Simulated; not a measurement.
# WF+ (quintet): correlated methods under varied settings

What do other methods and options give for WF+ (quintet) at this geometry, and how long do they take?

Program: an electronic-structure code, Gaussian basis. Level of theory: the settings change from run to run. These are calculated values, not measurements.

23 further runs of the same task are left out: 5 for a known fault of the program, 8 that didn't finish, 10 set aside as unsound or not needed.

### 1 The geometry

The geometry is a PBE0/def2-TZVP stationary point (not a proven minimum) of the parent state, kept for this charge and spin. No spin-orbit coupling is included. Elements past krypton take def2 core potentials.

2 atoms, charge 1, spin multiplicity 5.

Atoms are counted from 1 here; the program's logs count them from 0.

Bond lengths: W1–F2 1.838 Å.

### 2 CASSCF(6,5)/def2-SVP

in.yaml

```yaml
crystal:
  periodic: [false, false, false]
  atoms:
    - {symbol: W, position_ang: [0.000000, 0.000000, 0.000000]}
    - {symbol: F, position_ang: [0.000000, 0.000000, 1.838237]}
basis:
  gaussian: {orbitals: def2-SVP}
total_charge: 1
magnetization: {spin_polarized: false, initial_magnetization: 4}
correlation: {active_space: {window: {electrons: 6, orbitals: 5}, states: [{multiplicity: 5, weights: [1, 1]}]}}
scf: {lower_state_search: off}
output: {forces: true}
```

Launch:

```console
$ dft run in.yaml --threads 1 --pin off --events-out ev --progress --plain --max-ram 2393MiB
```

The log of the run:

```text
Functional definition: HF
  name "HF"
  cite "Fock, Z. Phys. 61, 126 (1930) doi:10.1007/BF01340294"
  parent pbe
  exchange = exact_x
  correlation = 0
these checks for a lower state are left out or cut short: stability, starts, cluster_reference, orbital_swaps, neighbouring_geometries, increment
815 factors; integrals over basis functions are off by at most 8.7e-8 eV
mean field evaluation 1: about -4494.6061 eV, gradient 6.3e1 eV
mean field evaluation 2: about -4494.7074 eV, gradient 6.2e1 eV
mean field evaluation 4: about -4502.2420 eV, gradient 7.4e0 eV
mean field evaluation 8: about -4502.5328 eV, gradient 5.2e-1 eV
mean field evaluation 16: about -4502.5393 eV, gradient 2.5e-6 eV
mean field -4502.53927318 eV, -165.4652663586 hartree, gradient 2.5e-6 eV, S^2 6.000000; 0 other end points of the search recorded, 0 dependent functions left out
reference -4502.53927318 eV, -165.4652663586 hartree; 13, 9 occupied and 33, 37 virtual orbitals, 815 factors
state -4501.38231177 eV, -165.4227488109 hartree
state -4494.69246503 eV, -165.1769014778 hartree
the calculation of the forces begins
Total energy: -4498.03738840 eV, -165.2998251443 hartree
Atom 0 at     0.000000     0.000000     0.000000 Å, force     0.000000     0.000000    -3.735727 eV/Å
Atom 1 at     0.000000     0.000000     1.838237 Å, force    -0.000000    -0.000000     3.735727 eV/Å
Dipole moment:     0.000000     0.000000    -0.527831 e Å
Checks for a lower state left out: stability, starts, cluster_reference, orbital_swaps, neighbouring_geometries, increment
```

It took 1.1 s on 1 thread of Arm Neoverse V2, shared host.

From the report: 5 determinants; active occupations (of the averaged states) 1.50, 1.50, 1.00, 1.00, 1.00.

### 3 CCSD(T) on ROHF/def2-SVP

Changes to in.yaml since step 2:

```diff
@@ -9,3 +9,3 @@
 magnetization: {spin_polarized: false, initial_magnetization: 4}
-correlation: {active_space: {window: {electrons: 6, orbitals: 5}, states: [{multiplicity: 5, weights: [1, 1]}]}}
+correlation: {method: ccsd_t, electrons: outside_noble_gas}
 scf: {lower_state_search: off}
```

Launched as before.

The log of the run (excerpt; [...] marks lines left out):

```text
Functional definition: HF
  name "HF"
  cite "Fock, Z. Phys. 61, 126 (1930) doi:10.1007/BF01340294"
  parent pbe
[...]
443 factors; integrals over basis functions are off by at most 1.0e-3 eV
[...]
mean field -4502.53915819 eV, -165.4652621327 hartree, gradient 2.5e-6 eV, S^2 6.000000; 0 other end points of the search recorded, 0 dependent functions left out
5 core orbitals not correlated: weight in the atoms' cores, before any rotation towards them, 0.971 or more for the frozen orbitals, at most 0.026 for the correlated occupied ones
reference -4502.53915819 eV, -165.4652621327 hartree; 8, 4 occupied and 33, 37 virtual orbitals, 443 factors
second order -6.89279337 eV of doubles, -0.01933454 eV of singles
cycle   1  -6.67297933 eV  change    2.4e-1 eV  update   1.2e-1
[...]
cycle  19  -7.05676472 eV  change   -6.8e-8 eV  update   2.3e-7
perturbative correction -0.21002209 eV, -0.0077181693 hartree
[...]
Total energy: -4509.80594499 eV, -165.7323116223 hartree
Atom 0 at     0.000000     0.000000     0.000000 Å, force     0.000000    -0.000000     0.590311 eV/Å
Atom 1 at     0.000000     0.000000     1.838237 Å, force    -0.000000    -0.000000    -0.590311 eV/Å
Dipole moment:     0.000000    -0.000000    -0.826684 e Å
Checks for a lower state left out: starts, cluster_reference, orbital_swaps, neighbouring_geometries, increment
```

Run time: 3.8 s. Hardware: 1 thread of Arm Neoverse V2, shared host.

From the report: correlation -7.2668 eV; T1 0.033; largest double amplitude 0.04.

### 4 NEVPT2(6,7)/def2-SVP

Changes to in.yaml since step 3:

```diff
@@ -9,4 +9,3 @@
 magnetization: {spin_polarized: false, initial_magnetization: 4}
-correlation: {method: ccsd_t, electrons: outside_noble_gas}
-scf: {lower_state_search: off}
+correlation: {method: sc_nevpt2, electrons: outside_noble_gas, active_space: {window: {electrons: 6, orbitals: 7}}}
 output: {forces: true}
```

The command is unchanged.

The log of the run (excerpt; [...] marks lines left out):

```text
Functional definition: HF
  name "HF"
  cite "Fock, Z. Phys. 61, 126 (1930) doi:10.1007/BF01340294"
  parent pbe
[...]
443 factors; integrals over basis functions are off by at most 1.0e-3 eV
[...]
mean field -4502.53915819 eV, -165.4652621327 hartree, gradient 2.5e-6 eV, S^2 6.000000; 18 other end points of the search recorded, 0 dependent functions left out
reference -4502.53915819 eV, -165.4652621327 hartree; 13, 9 occupied and 33, 37 virtual orbitals, 443 factors
state -4503.13121373 eV, -165.4870197726 hartree
state -4503.13121373 eV, -165.4870197726 hartree; corrected -4509.35382574 eV, -165.7156965461 hartree
[...]
Total energy: -4509.35382574 eV, -165.7156965461 hartree
Atom 0 at     0.000000     0.000000     0.000000 Å, force    -0.000000     0.000000     0.773294 eV/Å
Atom 1 at     0.000000     0.000000     1.838237 Å, force     0.000000    -0.000000    -0.773294 eV/Å
Dipole moment:     0.000000     0.000000    -0.865005 e Å
```

Wall time 6.5 s (1 thread of Arm Neoverse V2, shared host).

From the report: 96 determinants; active occupations 1.98, 1.00, 1.00, 1.00, 1.00, 0.02, 0.00.

### 5 CCSD(T)/def2-SVP

in.yaml

```yaml
crystal:
  periodic: [false, false, false]
  atoms:
    - {symbol: W, position_ang: [0.000000, 0.000000, 0.000000]}
    - {symbol: F, position_ang: [0.000000, 0.000000, 1.838237]}
basis:
  gaussian: {orbitals: def2-SVP, point_charges: [{charge: -1.00, position_ang: [3.478, -0.652, 0.592]}]}
total_charge: 1
magnetization: {spin_polarized: true, initial_magnetization: 4}
hamiltonian: {xc: {name: PBE0}}
correlation: {method: ccsd_t, electrons: outside_noble_gas}
```

Same command.

The log of the run (excerpt; [...] marks lines left out):

```text
Functional definition: PBE0
  name "PBE0"
  cite "Adamo & Barone, J. Chem. Phys. 110, 6158 (1999) doi:10.1063/1.478522"
  cite "Perdew, Burke & Ernzerhof, Phys. Rev. Lett. 77, 3865 (1996) doi:10.1103/PhysRevLett.77.3865"
  parent pbe
[...]
443 factors; integrals over basis functions are off by at most 1.0e-3 eV
[...]
mean field -4531.12680492 eV, -166.5158387728 hartree, gradient 2.0e-6 eV, S^2 6.012231; 6 other end points of the search recorded, 0 dependent functions left out
5 core orbitals not correlated: weight in the atoms' cores, before any rotation towards them, 0.955 or more for the frozen orbitals, at most 0.042 for the correlated occupied ones
reference -4506.34837811 eV, -165.6052483830 hartree; 8, 4 occupied and 33, 37 virtual orbitals, 443 factors
second order -7.61719218 eV of doubles, -0.43190184 eV of singles
cycle   1  -6.78045297 eV  change     1.2e0 eV  update   1.8e-1
[...]
cycle  16  -7.39957642 eV  change    1.0e-5 eV  update   1.5e-5
perturbative correction -0.29953202 eV, -0.0110075988 hartree
Total energy: -4514.04748656 eV, -165.8881853996 hartree
```

It took 6 s on 1 thread of Arm Neoverse V2, shared host.

From the report: ⟨S²⟩ of the determinant 6.012 (pure quintet: 6.00); correlation -7.6991 eV; T1 0.012; largest double amplitude 0.04. The orbitals are Kohn-Sham ones, so correlation energy and T1 don't compare with those on Hartree-Fock orbitals.

### 6 BCCD(T) on UHF/def2-mTZVP

in.yaml

```yaml
crystal:
  periodic: [false, false, false]
  atoms:
    - {symbol: W, position_ang: [0.000000, 0.000000, 0.000000]}
    - {symbol: F, position_ang: [0.000000, 0.000000, 1.838237]}
basis:
  gaussian: {orbitals: def2-mTZVP}
total_charge: 1
magnetization: {spin_polarized: true, initial_magnetization: 4}
correlation: {method: bccd_t, electrons: outside_noble_gas}
output: {forces: true}
```

Launched as before.

The log of the run (excerpt; [...] marks lines left out):

```text
Functional definition: HF
  name "HF"
  cite "Fock, Z. Phys. 61, 126 (1930) doi:10.1007/BF01340294"
  parent pbe
[...]
556 factors; integrals over basis functions are off by at most 4.1e-4 eV
[...]
mean field -4505.59981942 eV, -165.5777393583 hartree, gradient 2.3e-6 eV, S^2 6.014806; 24 other end points of the search recorded, 0 dependent functions left out
determinant -4505.59981942 eV, -165.5777393583 hartree, with singles and doubles -4512.14362135 eV, -165.8182196437 hartree
determinant -4505.02020986 eV, -165.5564390999 hartree, with singles and doubles -4511.36950138 eV, -165.7897712596 hartree
determinant -4504.90630936 eV, -165.5522533339 hartree, with singles and doubles -4511.34340192 eV, -165.7888121222 hartree
determinant -4503.82377635 eV, -165.5124709794 hartree, with singles and doubles -4510.41818285 eV, -165.7548109485 hartree
[...]
determinant -4502.48049326 eV, -165.4631062365 hartree, with singles and doubles -4509.03769052 eV, -165.7040787911 hartree
5 core orbitals not correlated: weight in the atoms' cores, before any rotation towards them, 0.969 or more for the frozen orbitals, at most 0.029 for the correlated occupied ones
reference -4505.59981942 eV, -165.5777393583 hartree; 8, 4 occupied and 42, 46 virtual orbitals, 556 factors
second order -6.63792508 eV of doubles, -0.00000000 eV of singles
cycle   1  -6.48618124 eV  change   -2.9e-2 eV  update   2.9e-2
[...]
cycle  18  -6.51070187 eV  change    2.1e-7 eV  update   2.2e-7
perturbative correction -0.32753937 eV, -0.0120368499 hartree
[...]
Total energy: -4512.43806065 eV, -165.8290400887 hartree
Atom 0 at     0.000000     0.000000     0.000000 Å, force     0.000000    -0.000000     0.551798 eV/Å
Atom 1 at     0.000000     0.000000     1.838237 Å, force    -0.000000    -0.000000    -0.551798 eV/Å
Dipole moment:    -0.000000     0.000000    -0.841390 e Å
```

It took 20 s on 1 thread of Arm Neoverse V2, shared host; peak memory 0.31 GiB.

From the report: ⟨S²⟩ of the determinant 6.015 (pure quintet: 6.00); correlation -6.8382 eV; largest double amplitude 0.06.

### 7 CISD/def2-SVP

in.yaml

```yaml
crystal:
  periodic: [false, false, false]
  atoms:
    - {symbol: W, position_ang: [0.000000, 0.000000, 0.000000]}
    - {symbol: F, position_ang: [0.000000, 0.000000, 1.838237]}
basis:
  gaussian: {orbitals: def2-SVP}
total_charge: 1
magnetization: {spin_polarized: false, initial_magnetization: 4}
correlation: {active_space: {ras: {orbitals: [4, 4, 33], electrons: 12, max_holes: 2, max_particles: 2}, fixed_orbitals: true}}
scf: {lower_state_search: off}
output: {forces: true}
```

The command is unchanged.

The log of the run (excerpt; [...] marks lines left out):

```text
Functional definition: HF
  name "HF"
  cite "Fock, Z. Phys. 61, 126 (1930) doi:10.1007/BF01340294"
  parent pbe
[...]
443 factors; integrals over basis functions are off by at most 1.0e-3 eV
[...]
mean field -4502.53915819 eV, -165.4652621327 hartree, gradient 2.5e-6 eV, S^2 6.000000; 0 other end points of the search recorded, 0 dependent functions left out
reference -4502.53915819 eV, -165.4652621327 hartree; 13, 9 occupied and 33, 37 virtual orbitals, 443 factors
state -4509.21167862 eV, -165.7104727359 hartree
[...]
Total energy: -4509.21167862 eV, -165.7104727359 hartree
Atom 0 at     0.000000     0.000000     0.000000 Å, force    -0.000000    -0.000000     0.794405 eV/Å
Atom 1 at     0.000000     0.000000     1.838237 Å, force     0.000000     0.000000    -0.794405 eV/Å
Dipole moment:    -0.000000    -0.000000    -0.908123 e Å
Checks for a lower state left out: starts, cluster_reference, orbital_swaps, neighbouring_geometries, increment
```

It took 22 s on 1 thread of Arm Neoverse V2, shared host.

From the report: 117,531 determinants.

### 8 All runs side by side

```csv
level,correlated,functions,energy (eV),time
"CASSCF(6,5)/def2-SVP (mean of several states)",,46,-4498.0374,1.1 s
CCSD(T) on ROHF/def2-SVP,outside noble gas,46,-4509.8059,3.8 s
"NEVPT2(6,7)/def2-SVP",outside noble gas,46,-4509.3538,6.5 s
"CCSD(T)/def2-SVP (beside a point charge, on PBE0 orbitals)",outside noble gas,46,-4514.0475,6 s
BCCD(T) on UHF/def2-mTZVP,outside noble gas,55,-4512.4381,20 s
CISD/def2-SVP,outside noble gas,46,-4509.2117,22 s
```

### 9 What came out

| quantity | value |
| --- | --- |
| runs | 6 |
| quickest | CASSCF(6,5)/def2-SVP (mean of several states), 1.1 s |
| slowest | CISD/def2-SVP, 22 s |

**Reading.** Total energies in different bases, with other cores or another treatment of relativity can't be set against each other. CISD/def2-SVP took 19 times as long as CASSCF(6,5)/def2-SVP (mean of several states); the jobs differ in more than the method.
